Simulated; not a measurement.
# Al2O3: one candidate of a structure search, part 3 of 3

The task: take a trial cell of Al2O3 to zero force and stress.

DFT PBE+D3(BJ), scalar-relativistic, plane waves, PAW.

## Step 5: Final relaxation

The end of the coarse run is made exact in the group found at a tolerance of 0.06 Å and reduced to its primitive cell.

File input.yaml:

```yaml
crystal:
  lattice:
    - [2.8695200819, 0.0, 0.0]
    - [-1.434760041, 2.4850772876, 0.0]
    - [0.0, 0.0, 14.5091072294]
  atoms:
    - { symbol: Al, position: [0.6666666667, 0.3333333333, 0.0942314724] }
    - { symbol: Al, position: [0.3333333333, 0.6666666667, 0.9057685276] }
    - { symbol: Al, position: [0.3333333333, 0.6666666667, 0.5942314724] }
    - { symbol: Al, position: [0.6666666667, 0.3333333333, 0.4057685276] }
    - { symbol: O, position: [0.0, 0.0, 0.0] }
    - { symbol: O, position: [0.3333333333, 0.6666666667, 0.1415307248] }
    - { symbol: O, position: [0.6666666667, 0.3333333333, 0.8584692752] }
    - { symbol: O, position: [0.0, 0.0, 0.5] }
    - { symbol: O, position: [0.6666666667, 0.3333333333, 0.6415307248] }
    - { symbol: O, position: [0.3333333333, 0.6666666667, 0.3584692752] }
basis:
  ecutwfc: 420
kpoints:
  mp_grid: { grid: [9, 9, 2] }
hamiltonian:
  xc: pbe
  dispersion: d3bj
scf:
  occupations: { method: gaussian, width: 0.02 }
output:
  forces: true
  stress: true
  eigenvalues: true
  write_density: true
  write_potential: true
  elf: true
  volumetric_format: npy
relax:
  adjacent_minimum: "off"
  f_tol: 0.01
  max_steps: 80
  cell: { stress_tol: 0.05 }
```

The run is started by

```bash
$ dft run input.yaml --threads 1 --pin off --max-ram 2048MiB --backend cpu --events-out ev --progress --plain --runs-dir out
```

Output:

```text
Warning: RAYON_NUM_THREADS=1 ignored (pool sized by the plan → 1); use --threads N
Engine: dft, x86_64-unknown-linux-gnu
Pseudopotentials: kind: paw
Pseudopotential: Al, paw, valence charge 3, recommended cutoff 420 eV (normal), Al.paw
Pseudopotential: O, paw, valence charge 6, recommended cutoff 420 eV (normal), O.paw
Functional definition: PBE
  parameter kappa = 0.804
  parameter beta = 0.06672455060314922
  exchange = pbe_x(kappa = kappa, mu = beta*pi^2/3)
  correlation = pbe_c(beta = beta)
Crystal: 10 atoms, lattice volume = 103.464 Å³
Basis set: ecut = 420 eV, 2041 PW (Γ), exchange–correlation on 40×40×200 points (8 copies of the dense FFT grid, shifted against one another)
Bands: 34, of which v1, the nominal top of the filled ones, is band 24 counted from 1 (23 counted from 0)
Symmetry: 24 space group operations
Space group: P63/mmc (ITA 194), of the structure as read, at distance tolerance 4.7e-5 Å
k-points: 24 of 162
Non-local potential: Al, projectors of the file, l = 0: 2, l = 1: 2, l = 2: 1
Non-local potential: O, projectors of the file, l = 0: 2, l = 1: 2, l = 2: 1
PAW form: soft (Blöchl's): semilocal exchange-correlation on the pseudo side does not see the compensation charge
PAW one-centre angular grid: Al, 110 points (default); XC on 64 Gauss nodes
PAW one-centre angular grid: O, 110 points (default); XC on 64 Gauss nodes
Initial density: superposition of atomic densities (neutral atoms: chi_scale 0, normalization atom), corrected by the library's trained network
Initial wavefunctions: pseudopotential atomic-orbital guess
Functional: x = pbe(κ = 0.804, μ = 0.2195149727645171), c = pbe(β = 0.06672455060314922)
SCF iter   1: F=—  HF=-5569.664691 eV  |F-HF|=—  |Δ(HF+E_count)|=         —  Δρ=3.53e-3  dr2=4.36e-2  ethr=1.77e-3  ⟨swp⟩=9.0  Hψ=4612  notcnv=0  defer=3
preconditioner: auto → none  [insulator: Δε(μ)=4.846 eV  Ē_g=16.375 eV  σ=0.020 eV  W_gap=1.00  n_scr=10 (ndim 8)  ℏωp=25.3 eV  f_vac=0.100  D(μ)=0.00/eV (n_scr^D=0)  ε∞_Penn≈3.4]
SCF iter   2: F=—  HF=-5569.657972 eV  |F-HF|=—  |Δ(HF+E_count)|=   6.72e-3  Δρ=4.98e-3  dr2=2.37e-2  ethr=9.07e-5  ⟨swp⟩=3.5  Hψ=1725  notcnv=0  defer=103
SCF iter   3: F=—  HF=-5569.652580 eV  |F-HF|=—  |Δ(HF+E_count)|=   5.39e-3  Δρ=8.42e-4  dr2=5.81e-4  ethr=4.93e-5  ⟨swp⟩=2.7  Hψ=1305  notcnv=0  defer=103
SCF iter   4: F=—  HF=-5569.652732 eV  |F-HF|=—  |Δ(HF+E_count)|=   1.52e-4  Δρ=4.39e-4  dr2=8.55e-5  ethr=1.21e-6  ⟨swp⟩=2.2  Hψ=1302  notcnv=0  defer=103
SCF iter   5: F=—  HF=-5569.652398 eV  |F-HF|=—  |Δ(HF+E_count)|=   3.34e-4  Δρ=8.41e-5  dr2=3.54e-6  ethr=1.78e-7  ⟨swp⟩=2.0  Hψ=1281  notcnv=0  defer=103
SCF iter   6: F=—  HF=-5569.652399 eV  |F-HF|=—  |Δ(HF+E_count)|=   1.66e-6  Δρ=3.02e-5  dr2=4.27e-7  ethr=7.37e-9  ⟨swp⟩=2.6  Hψ=1384  notcnv=0  defer=103
SCF iter   7: F=-5569.652400 eV  HF=-5569.652400 eV  |F-HF|=3.62e-8  |Δ(HF+E_count)|=   4.12e-7  Δρ=6.02e-6  dr2=1.60e-8  ethr=2.08e-10  ⟨swp⟩=17.1  Hψ=6551  notcnv=0
SCF 1 converged in 7 iterations: F = -5569.652400 eV  dr2 = 1.60e-8
relax step   1: F+E_penalty+E_count = -5569.65239963 eV  Δ(F+E_penalty+E_count) = +0.000e0 eV  max|allowed force component| = 3.238e-2 eV/Å  Δτ_max = 0.0000 Å  P = +0.138 GPa  Ω = 103.464 Å³  (7 SCF iters, dr2 threshold 1.00e-7 eV, accepted)
Crystal: 10 atoms, lattice volume = 103.334 Å³
Basis set: ecut = 420 eV, 2029 PW (Γ), exchange–correlation on 40×40×200 points (8 copies of the dense FFT grid, shifted against one another)
Initial density: handed on by an earlier stage of this run
Initial wavefunctions: those handed on with the density
iter 1 solved again at ethr=3.86e-7 eV; its pass at ethr=3.10e-3 eV (dr2=1.85e-4 eV) is discarded
SCF iter   1: F=—  HF=-5569.653542 eV  |F-HF|=—  |Δ(HF+E_count)|=         —  Δρ=4.86e-4  dr2=1.64e-4  ethr=3.86e-7  ⟨swp⟩=3.9  Hψ=4221  notcnv=0
preconditioner: auto → none  [insulator: Δε(μ)=4.770 eV  Ē_g=16.356 eV  σ=0.020 eV  W_gap=1.00  n_scr=10 (ndim 8)  ℏωp=25.3 eV  f_vac=0.094  D(μ)=0.00/eV (n_scr^D=0)  ε∞_Penn≈3.4]
SCF iter   2: F=—  HF=-5569.653536 eV  |F-HF|=—  |Δ(HF+E_count)|=   5.68e-6  Δρ=2.51e-4  dr2=3.11e-5  ethr=3.42e-7  ⟨swp⟩=2.0  Hψ=1217  notcnv=0
SCF iter   3: F=—  HF=-5569.653147 eV  |F-HF|=—  |Δ(HF+E_count)|=   3.90e-4  Δρ=1.38e-4  dr2=1.23e-5  ethr=6.49e-8  ⟨swp⟩=2.4  Hψ=1286  notcnv=0
SCF iter   4: F=—  HF=-5569.653148 eV  |F-HF|=—  |Δ(HF+E_count)|=   1.15e-6  Δρ=5.59e-5  dr2=2.37e-6  ethr=2.56e-8  ⟨swp⟩=2.6  Hψ=1333  notcnv=0
SCF iter   5: F=-5569.653148 eV  HF=-5569.653147 eV  |F-HF|=2.42e-8  |Δ(HF+E_count)|=   4.29e-7  Δρ=1.27e-5  dr2=7.00e-8  ethr=2.57e-10  ⟨swp⟩=10.0  Hψ=6601  notcnv=0
SCF 2 converged in 5 iterations: F = -5569.653148 eV  dr2 = 7.00e-8
relax step   2: F+E_penalty+E_count = -5569.65314752 eV  Δ(F+E_penalty+E_count) = -7.479e-4 eV  max|allowed force component| = 9.427e-3 eV/Å  Δτ_max = 0.0031 Å  P = +0.074 GPa  Ω = 103.334 Å³  energy of the carried Pulay correction = +5.777e-4 eV  (5 SCF iters, dr2 threshold 1.24e-7 eV, accepted)
Crystal: 10 atoms, lattice volume = 103.448 Å³
iter 1 solved again at ethr=1.20e-7 eV; its pass at ethr=3.10e-3 eV (dr2=5.75e-5 eV) is discarded
SCF iter   1: F=—  HF=-5569.653077 eV  |F-HF|=—  |Δ(HF+E_count)|=         —  Δρ=2.29e-4  dr2=5.54e-5  ethr=1.20e-7  ⟨swp⟩=2.2  Hψ=3459  notcnv=0
preconditioner: auto → none  [insulator: Δε(μ)=4.767 eV  Ē_g=16.351 eV  σ=0.020 eV  W_gap=1.00  n_scr=10 (ndim 8)  ℏωp=25.3 eV  f_vac=0.095  D(μ)=0.00/eV (n_scr^D=0)  ε∞_Penn≈3.4]
SCF iter   2: F=—  HF=-5569.652670 eV  |F-HF|=—  |Δ(HF+E_count)|=   4.07e-4  Δρ=1.37e-4  dr2=1.35e-5  ethr=1.15e-7  ⟨swp⟩=2.0  Hψ=1221  notcnv=0
SCF iter   3: F=—  HF=-5569.652667 eV  |F-HF|=—  |Δ(HF+E_count)|=   2.19e-6  Δρ=6.66e-5  dr2=2.65e-6  ethr=2.81e-8  ⟨swp⟩=2.1  Hψ=1178  notcnv=0
SCF iter   4: F=—  HF=-5569.652668 eV  |F-HF|=—  |Δ(HF+E_count)|=   1.53e-7  Δρ=3.04e-5  dr2=5.52e-7  ethr=5.52e-9  ⟨swp⟩=2.1  Hψ=1227  notcnv=0
SCF iter   5: F=-5569.652668 eV  HF=-5569.652668 eV  |F-HF|=8.00e-9  |Δ(HF+E_count)|=   5.34e-9  Δρ=6.46e-6  dr2=1.40e-8  ethr=3.94e-11  ⟨swp⟩=8.9  Hψ=5988  notcnv=0
SCF 3 converged in 5 iterations: F = -5569.652668 eV  dr2 = 1.40e-8
relax step   3: F+E_penalty+E_count = -5569.65266757 eV  Δ(F+E_penalty+E_count) = +4.800e-4 eV  max|allowed force component| = 2.184e-3 eV/Å  Δτ_max = 0.0019 Å  P = +0.019 GPa  Ω = 103.448 Å³  energy of the carried Pulay correction = +6.970e-5 eV  (5 SCF iters, dr2 threshold 1.89e-8 eV, accepted)
Initial wavefunctions: pseudopotential atomic-orbital guess (no wavefunctions were taken with the density)
iter 1 solved again at ethr=1.22e-7 eV; its pass at ethr=3.10e-3 eV (dr2=5.83e-5 eV) is discarded
SCF iter   1: F=—  HF=-5569.652970 eV  |F-HF|=—  |Δ(HF+E_count)|=         —  Δρ=1.37e-5  dr2=4.74e-8  ethr=1.22e-7  ⟨swp⟩=4.2  Hψ=7235  notcnv=0
preconditioner: auto → none  [insulator: Δε(μ)=4.769 eV  Ē_g=16.352 eV  σ=0.020 eV  W_gap=1.00  n_scr=10 (ndim 8)  ℏωp=25.3 eV  f_vac=0.094  D(μ)=0.00/eV (n_scr^D=0)  ε∞_Penn≈3.4]
SCF iter   2: F=—  HF=-5569.652574 eV  |F-HF|=—  |Δ(HF+E_count)|=   3.97e-4  Δρ=6.01e-6  dr2=2.04e-8  ethr=9.87e-11  ⟨swp⟩=3.0  Hψ=1832  notcnv=0
SCF iter   3: F=—  HF=-5569.652574 eV  |F-HF|=—  |Δ(HF+E_count)|=   1.72e-8  Δρ=3.59e-6  dr2=4.23e-9  ethr=4.24e-11  ⟨swp⟩=2.0  Hψ=1154  notcnv=0
SCF iter   4: F=—  HF=-5569.652574 eV  |F-HF|=—  |Δ(HF+E_count)|=   1.15e-8  Δρ=1.76e-6  dr2=1.09e-9  ethr=8.81e-12  ⟨swp⟩=2.2  Hψ=1292  notcnv=0
SCF iter   5: F=-5569.652574 eV  HF=-5569.652574 eV  |F-HF|=2.46e-11  |Δ(HF+E_count)|=   2.02e-9  Δρ=3.89e-7  dr2=9.01e-11  ethr=1.00e-12  ⟨swp⟩=6.6  Hψ=4590  notcnv=0
SCF 4 converged in 5 iterations: F = -5569.652574 eV  dr2 = 9.01e-11
relax step   4: F+E_penalty+E_count = -5569.65257379 eV  Δ(F+E_penalty+E_count) = +9.378e-5 eV  max|allowed force component| = 2.237e-3 eV/Å  Δτ_max = 0.0000 Å  P = +0.017 GPa  Ω = 103.448 Å³  stress off target by 6.74e-2 GPa  SCF on the basis re-selected at this cell (its energy is not comparable with the rows above)  (5 SCF iters)
basis re-selected at this cell: Δ(F+E_penalty+E_count) = +9.378e-5 eV, ΔP = -0.002 GPa vs the last step (what re-selecting the basis moved, of the pressure what is left beyond the Pulay correction that the steps carried, after the strain that the cell walked since its last selection, with what the two solves' SCF thresholds leave and, on support functions, any second-order correction that the steps lacked; it is no measure of the basis error at this ecutwfc). This SCF's stress stands 6.74e-2 GPa from its target on what of the cell is left free (relax.cell.stress_tol is 5.00e-2 GPa) and its largest allowed force component is 2.24e-3 eV/Å (relax.f_tol is 1.00e-2 eV/Å): not within both, so this SCF does not close the relaxation
Crystal: 10 atoms, lattice volume = 103.489 Å³
iter 1 solved again at ethr=1.57e-8 eV; its pass at ethr=3.10e-3 eV (dr2=7.54e-6 eV) is discarded
SCF iter   1: F=—  HF=-5569.652785 eV  |F-HF|=—  |Δ(HF+E_count)|=         —  Δρ=8.73e-5  dr2=6.59e-6  ethr=1.57e-8  ⟨swp⟩=3.7  Hψ=4031  notcnv=0
preconditioner: auto → none  [insulator: Δε(μ)=4.770 eV  Ē_g=16.350 eV  σ=0.020 eV  W_gap=1.00  n_scr=10 (ndim 8)  ℏωp=25.3 eV  f_vac=0.095  D(μ)=0.00/eV (n_scr^D=0)  ε∞_Penn≈3.4]
SCF iter   2: F=—  HF=-5569.652383 eV  |F-HF|=—  |Δ(HF+E_count)|=   4.02e-4  Δρ=5.14e-5  dr2=1.66e-6  ethr=1.37e-8  ⟨swp⟩=2.1  Hψ=1322  notcnv=0
SCF iter   3: F=—  HF=-5569.652383 eV  |F-HF|=—  |Δ(HF+E_count)|=   1.52e-7  Δρ=2.53e-5  dr2=3.59e-7  ethr=3.45e-9  ⟨swp⟩=2.1  Hψ=1172  notcnv=0
SCF iter   4: F=—  HF=-5569.652383 eV  |F-HF|=—  |Δ(HF+E_count)|=   1.24e-7  Δρ=1.46e-5  dr2=1.55e-7  ethr=7.48e-10  ⟨swp⟩=2.0  Hψ=1249  notcnv=0
SCF iter   5: F=-5569.652383 eV  HF=-5569.652383 eV  |F-HF|=5.24e-10  |Δ(HF+E_count)|=   1.29e-8  Δρ=2.41e-6  dr2=2.65e-9  ethr=2.37e-11  ⟨swp⟩=7.9  Hψ=5562  notcnv=0
SCF 5 converged in 5 iterations: F = -5569.652383 eV  dr2 = 2.65e-9
relax step   5: F+E_penalty+E_count = -5569.65238324 eV  Δ(F+E_penalty+E_count) = +1.905e-4 eV  max|allowed force component| = 9.054e-4 eV/Å  Δτ_max = 0.0005 Å  P = +0.005 GPa  Ω = 103.489 Å³  energy of the carried Pulay correction = -1.987e-4 eV  (5 SCF iters, dr2 threshold 1.14e-8 eV, accepted)
iter 1 solved again at ethr=1.30e-7 eV; its pass at ethr=3.10e-3 eV (dr2=6.26e-5 eV) is discarded
SCF iter   1: F=—  HF=-5569.652952 eV  |F-HF|=—  |Δ(HF+E_count)|=         —  Δρ=5.22e-5  dr2=7.72e-8  ethr=1.30e-7  ⟨swp⟩=4.0  Hψ=7175  notcnv=0
preconditioner: auto → none  [insulator: Δε(μ)=4.771 eV  Ē_g=16.351 eV  σ=0.020 eV  W_gap=1.00  n_scr=10 (ndim 8)  ℏωp=25.3 eV  f_vac=0.095  D(μ)=0.00/eV (n_scr^D=0)  ε∞_Penn≈3.4]
SCF iter   2: F=—  HF=-5569.652597 eV  |F-HF|=—  |Δ(HF+E_count)|=   3.55e-4  Δρ=2.62e-5  dr2=2.67e-8  ethr=1.61e-10  ⟨swp⟩=3.0  Hψ=1805  notcnv=0
SCF iter   3: F=—  HF=-5569.652609 eV  |F-HF|=—  |Δ(HF+E_count)|=   1.22e-5  Δρ=1.15e-5  dr2=7.97e-9  ethr=5.55e-11  ⟨swp⟩=2.0  Hψ=1248  notcnv=0
SCF iter   4: F=—  HF=-5569.652612 eV  |F-HF|=—  |Δ(HF+E_count)|=   2.73e-6  Δρ=2.79e-6  dr2=3.30e-9  ethr=1.66e-11  ⟨swp⟩=2.4  Hψ=1525  notcnv=0
SCF iter   5: F=—  HF=-5569.652612 eV  |F-HF|=—  |Δ(HF+E_count)|=   8.64e-8  Δρ=3.08e-7  dr2=1.51e-10  ethr=6.88e-12  ⟨swp⟩=2.1  Hψ=1220  notcnv=0
SCF iter   6: F=-5569.652612 eV  HF=-5569.652612 eV  |F-HF|=5.28e-11  |Δ(HF+E_count)|=  3.16e-10  Δρ=1.13e-7  dr2=8.44e-12  ethr=1.00e-12  ⟨swp⟩=7.8  Hψ=3976  notcnv=0
SCF 6 converged in 6 iterations: F = -5569.652612 eV  dr2 = 8.44e-12
relax step   6: F+E_penalty+E_count = -5569.65261213 eV  Δ(F+E_penalty+E_count) = -2.289e-4 eV  max|allowed force component| = 9.445e-4 eV/Å  Δτ_max = 0.0000 Å  P = +0.007 GPa  Ω = 103.489 Å³  stress off target by 7.89e-3 GPa  SCF on the basis re-selected at this cell (its energy is not comparable with the rows above)  (6 SCF iters)
basis re-selected at this cell: Δ(F+E_penalty+E_count) = -2.289e-4 eV, ΔP = +0.001 GPa vs the last step (what re-selecting the basis moved, of the pressure what is left beyond the Pulay correction that the steps carried, after the strain that the cell walked since its last selection, with what the two solves' SCF thresholds leave and, on support functions, any second-order correction that the steps lacked; it is no measure of the basis error at this ecutwfc). This SCF's stress stands 7.89e-3 GPa from its target on what of the cell is left free (relax.cell.stress_tol is 5.00e-2 GPa) and its largest allowed force component is 9.44e-4 eV/Å (relax.f_tol is 1.00e-2 eV/Å): within both
SCF converged after 6 iterations
Free energy (F): -5569.652612 eV
Harris-Foulkes:  -5569.652612 eV  (|F-HF|=5.28e-11)
Internal energy: -5569.652612 eV  (E = F + TS)
E sigma→0 (E₀):  -5569.652612 eV
Fermi energy:    7.567514 eV
--- Per-component energies (eV) ---
  E_band       = -58.439076
  E_kinetic    = 1175.622977
  E_local      = -2715.265385  (includes V_loc(G=0)·N_el)
  E_nonlocal   = 324.911421
  E_hartree    = 1041.367468
  E_xc         = -611.488610
  E_vxc        = -693.977939  (∫ρ·V_xc dr)
  E_paw        = -2820.986893  (= ΣΔE_a)
  E_vpaw       = -232.480196  (= ΣTr[D̂ρ^β])
  E_aug_tail   = 0.015060  (compensation charges beyond the density's cutoff)
  E_ewald      = -1961.880769
  E_disp       = -1.947881  (pairwise vdW)
  E_smearing   = -0.000000  (= −TS)
  E_closure    = 0.000000  (closes the sum)
  Σ components = -5569.652612   (vs F -5569.652612, Δ=0.00e0)
--- Forces (eV/Å), atoms counted from 1 ---
  atom   1  Al    -0.00000000     0.00000000    -0.00094449
  atom   2  Al     0.00000000     0.00000000     0.00094449
  atom   3  Al     0.00000000     0.00000000    -0.00094449
  atom   4  Al    -0.00000000    -0.00000000     0.00094449
  atom   5  O     -0.00000000    -0.00000000    -0.00000000
  atom   6  O      0.00000000     0.00000000     0.00017700
  atom   7  O     -0.00000000     0.00000000    -0.00017700
  atom   8  O      0.00000000     0.00000000     0.00000000
  atom   9  O     -0.00000000    -0.00000000     0.00017700
  atom  10  O      0.00000000     0.00000000    -0.00017700
  max |Σ_I F_I| component: 9.25e-17 eV/Å
--- Stress (GPa, compression-positive) ---
        0.007893      -0.000000       0.000000
        0.000000       0.007893       0.000000
        0.000000       0.000000       0.003963
  P = ⅓ Tr σ = 0.0066 GPa (0.066 kbar)
--- Band table (eV; the first three rows and the last of 24) ---
  k-point 0: bands = ["-13.9598", "-13.9421", "-12.7236", "-12.6616", "-11.6176", "-11.5657", "-0.2458", "-0.0630", "2.5412", "3.2534", "3.4169", "3.4169", "3.4307", "3.4307", "3.7716", "3.7716", "3.7976", "3.7976", "4.3202", "4.3202", "4.3329", "4.3329", "4.3540", "5.0658", "9.9529", "10.5237", "12.4027", "12.8276", "13.4013", "13.5718", "17.0262", "17.4006", "18.8580", "19.2213"]
  k-point 1: bands = ["-13.9510", "-13.9510", "-12.6931", "-12.6931", "-11.5910", "-11.5910", "-0.1594", "-0.1594", "2.8456", "2.8456", "3.4236", "3.4236", "3.4236", "3.4236", "3.7846", "3.7846", "3.7846", "3.7846", "4.3269", "4.3269", "4.3269", "4.3269", "4.7630", "4.7630", "10.2173", "10.2173", "12.6550", "12.6550", "13.4649", "13.4649", "17.2242", "17.2242", "18.9874", "18.9874"]
  k-point 2: bands = ["-13.8068", "-13.7894", "-12.6091", "-12.5485", "-11.5630", "-11.5131", "-0.1483", "0.0055", "2.1747", "2.4910", "3.0133", "3.2068", "3.2539", "3.2619", "3.2676", "3.3011", "3.6828", "3.7106", "3.8533", "4.1689", "4.2816", "4.2958", "4.6604", "5.1755", "10.6737", "11.1646", "12.7702", "13.3235", "13.9456", "14.0407", "16.8515", "16.9378", "17.5184", "18.2437"]
  k-point 23: bands = ["-11.7955", "-11.7955", "-11.4810", "-11.4810", "-11.4382", "-11.4382", "-0.1925", "-0.1925", "-0.1837", "-0.1837", "-0.1822", "-0.1822", "1.2209", "1.2209", "1.6468", "1.6468", "1.6968", "1.6968", "3.5946", "3.5946", "4.2621", "4.2621", "4.6567", "4.6567", "14.7856", "14.7856", "14.8778", "14.8778", "15.8829", "15.8829", "16.8905", "16.8905", "17.5758", "17.5758"]
--- Relaxed structure (4 steps of the walk, 4 accepted, 2 SCFs on fresh bases) ---
  F+E_penalty+E_count = -5569.65261213 eV   max|allowed force component| = 9.445e-4 eV/Å   (the final SCF, on the basis selected at the relaxed cell)
  cell:  # Å, volume = 103.4893 Å³
    - [2.870936929714589, 2.888183505124906e-11, -1.32896066539265e-20]
    - [-1.4354684648823066, 2.486304313781292, 6.644803327078489e-21]
    - [-6.719601970880725e-20, -3.1745581325533024e-33, 14.498311757463801]
  atoms:
    - { symbol: Al, position: [0.6666666666666665, 0.3333333333333333, 0.09436627814856131] }
    - { symbol: Al, position: [0.33333333333333326, 0.6666666666666666, 0.9056337218514388] }
    - { symbol: Al, position: [0.33333333333333326, 0.6666666666666666, 0.5943662781485612] }
    - { symbol: Al, position: [0.6666666666666665, 0.3333333333333333, 0.4056337218514387] }
    - { symbol: O, position: [2.9067953672679656e-34, -1.5241627465555706e-34, -1.2389009098499538e-34] }
    - { symbol: O, position: [0.33333333333333326, 0.6666666666666666, 0.141579664723312] }
    - { symbol: O, position: [0.6666666666666665, 0.3333333333333333, 0.8584203352766879] }
    - { symbol: O, position: [1.0381966106462443e-34, -2.5574934221424194e-34, 0.49999999999999994] }
    - { symbol: O, position: [0.6666666666666665, 0.3333333333333333, 0.641579664723312] }
    - { symbol: O, position: [0.33333333333333326, 0.6666666666666666, 0.3584203352766879] }
```

Run time: 11 s. Hardware: 1 thread of AMD EPYC 9R45 (Zen 5), shared host; peak memory 0.45 GiB.

The steps of the relaxation:

```csv
step,E - E(step 1) (eV/cell),largest force component (eV/Å),pressure (GPa),volume (Å³)
1,0.0000,0.0324,0.14,103.46
2,-0.0007,0.0094,0.07,103.33
3,-0.0003,0.0022,0.02,103.45
4,-0.0002,0.0022,0.02,103.45
5,0.0000,0.0009,0.01,103.49
6,-0.0002,0.0009,0.01,103.49
```

Step 1 is the start. Steps 4, 6 each repeat the geometry before them on a plane-wave basis chosen anew, so the energy can jump there without any move.

|  | before | after | change |
| --- | --- | --- | --- |
| a (Å) | 2.870 | 2.871 | 0.0 % |
| b (Å) | 2.870 | 2.871 | 0.0 % |
| c (Å) | 14.509 | 14.498 | -0.1 % |
| volume (Å³/atom) | 10.35 | 10.35 | 0.0 % |
| shortest distance (Å) | 1.793 | 1.793 | 0.0 % |
| space group (0.01 Å) | P6_3/mmc | P6_3/mmc | same |

The run keeps the 24 symmetry operations of the start, so it could not have lowered the symmetry.

Density in a lattice plane of the grid's cell (edges 2.87 and 14.50 Å, at 0.333 of the third edge), which holds Al and O.

Ten even steps from '0' (0.01 e/Å³) to '9' (7.54 e/Å³):
```
000000
000121
000494
000000
000000
000000
000494
000121
000000
000000
000000
000000
000000
000000
000000
000000
000000
000000
000000
000000
```
Columns run along the first of these edges and rows up along the second, over one cell in 6 and 20 even steps from the bottom left corner. Atoms in the plane (fractional): Al at (0.67, 0.09), Al at (0.67, 0.41), O at (0.67, 0.86), O at (0.67, 0.64).

ELF in the same plane.

Ten even steps from '0' (0.00) to '9' (0.81):
```
363111
505999
818949
303898
000000
303898
818949
505999
363111
797202
333101
555000
888303
353000
000000
353000
888303
555000
333101
797202
```
Columns run along the first of these edges and rows up along the second, over one cell in 6 and 20 even steps from the bottom left corner. Atoms in the plane (fractional): Al at (0.67, 0.09), Al at (0.67, 0.41), O at (0.67, 0.86), O at (0.67, 0.64).

Both are smooth fields of the valence electrons: close to the nuclei they are not physical.

Maxima of ELF outside the ion cores: 0.87 beside O, off the lines to its neighbours, 0.6 Å from O; 0.87 on the O–Al line, 0.7 Å from O; 0.83 in the shell around O, 0.6 Å from O.

## Step 6: Outcome

The summary covers parts 1 to 3. Changes of volume or cell count from the first structure of part 1.

| quantity | value |
| --- | --- |
| symmetry at the end (tolerance 0.02 Å) | space group P6_3/mmc (No. 194) |
| conventional cell | a = 2.871 Å, b = 2.871 Å, c = 14.498 Å, α = 90.00°, β = 90.00°, γ = 120.00° |
| volume | 10.35 Å³/atom |
| energy over the elements (uncorrected; H, N, O, F and Cl as molecules) | -2.84 eV/atom |
| gap on the mesh | 4.77 eV |

What this shows: The space group P6_3/mmc (No. 194) is kept, and the volume per atom shrinks by 3.3 % from the first guess. It lies below the elements, which doesn't yet make it stable: competing phases were not computed in this session. No finished test with a distortion of lower symmetry is shown, so the end may be a saddle point.
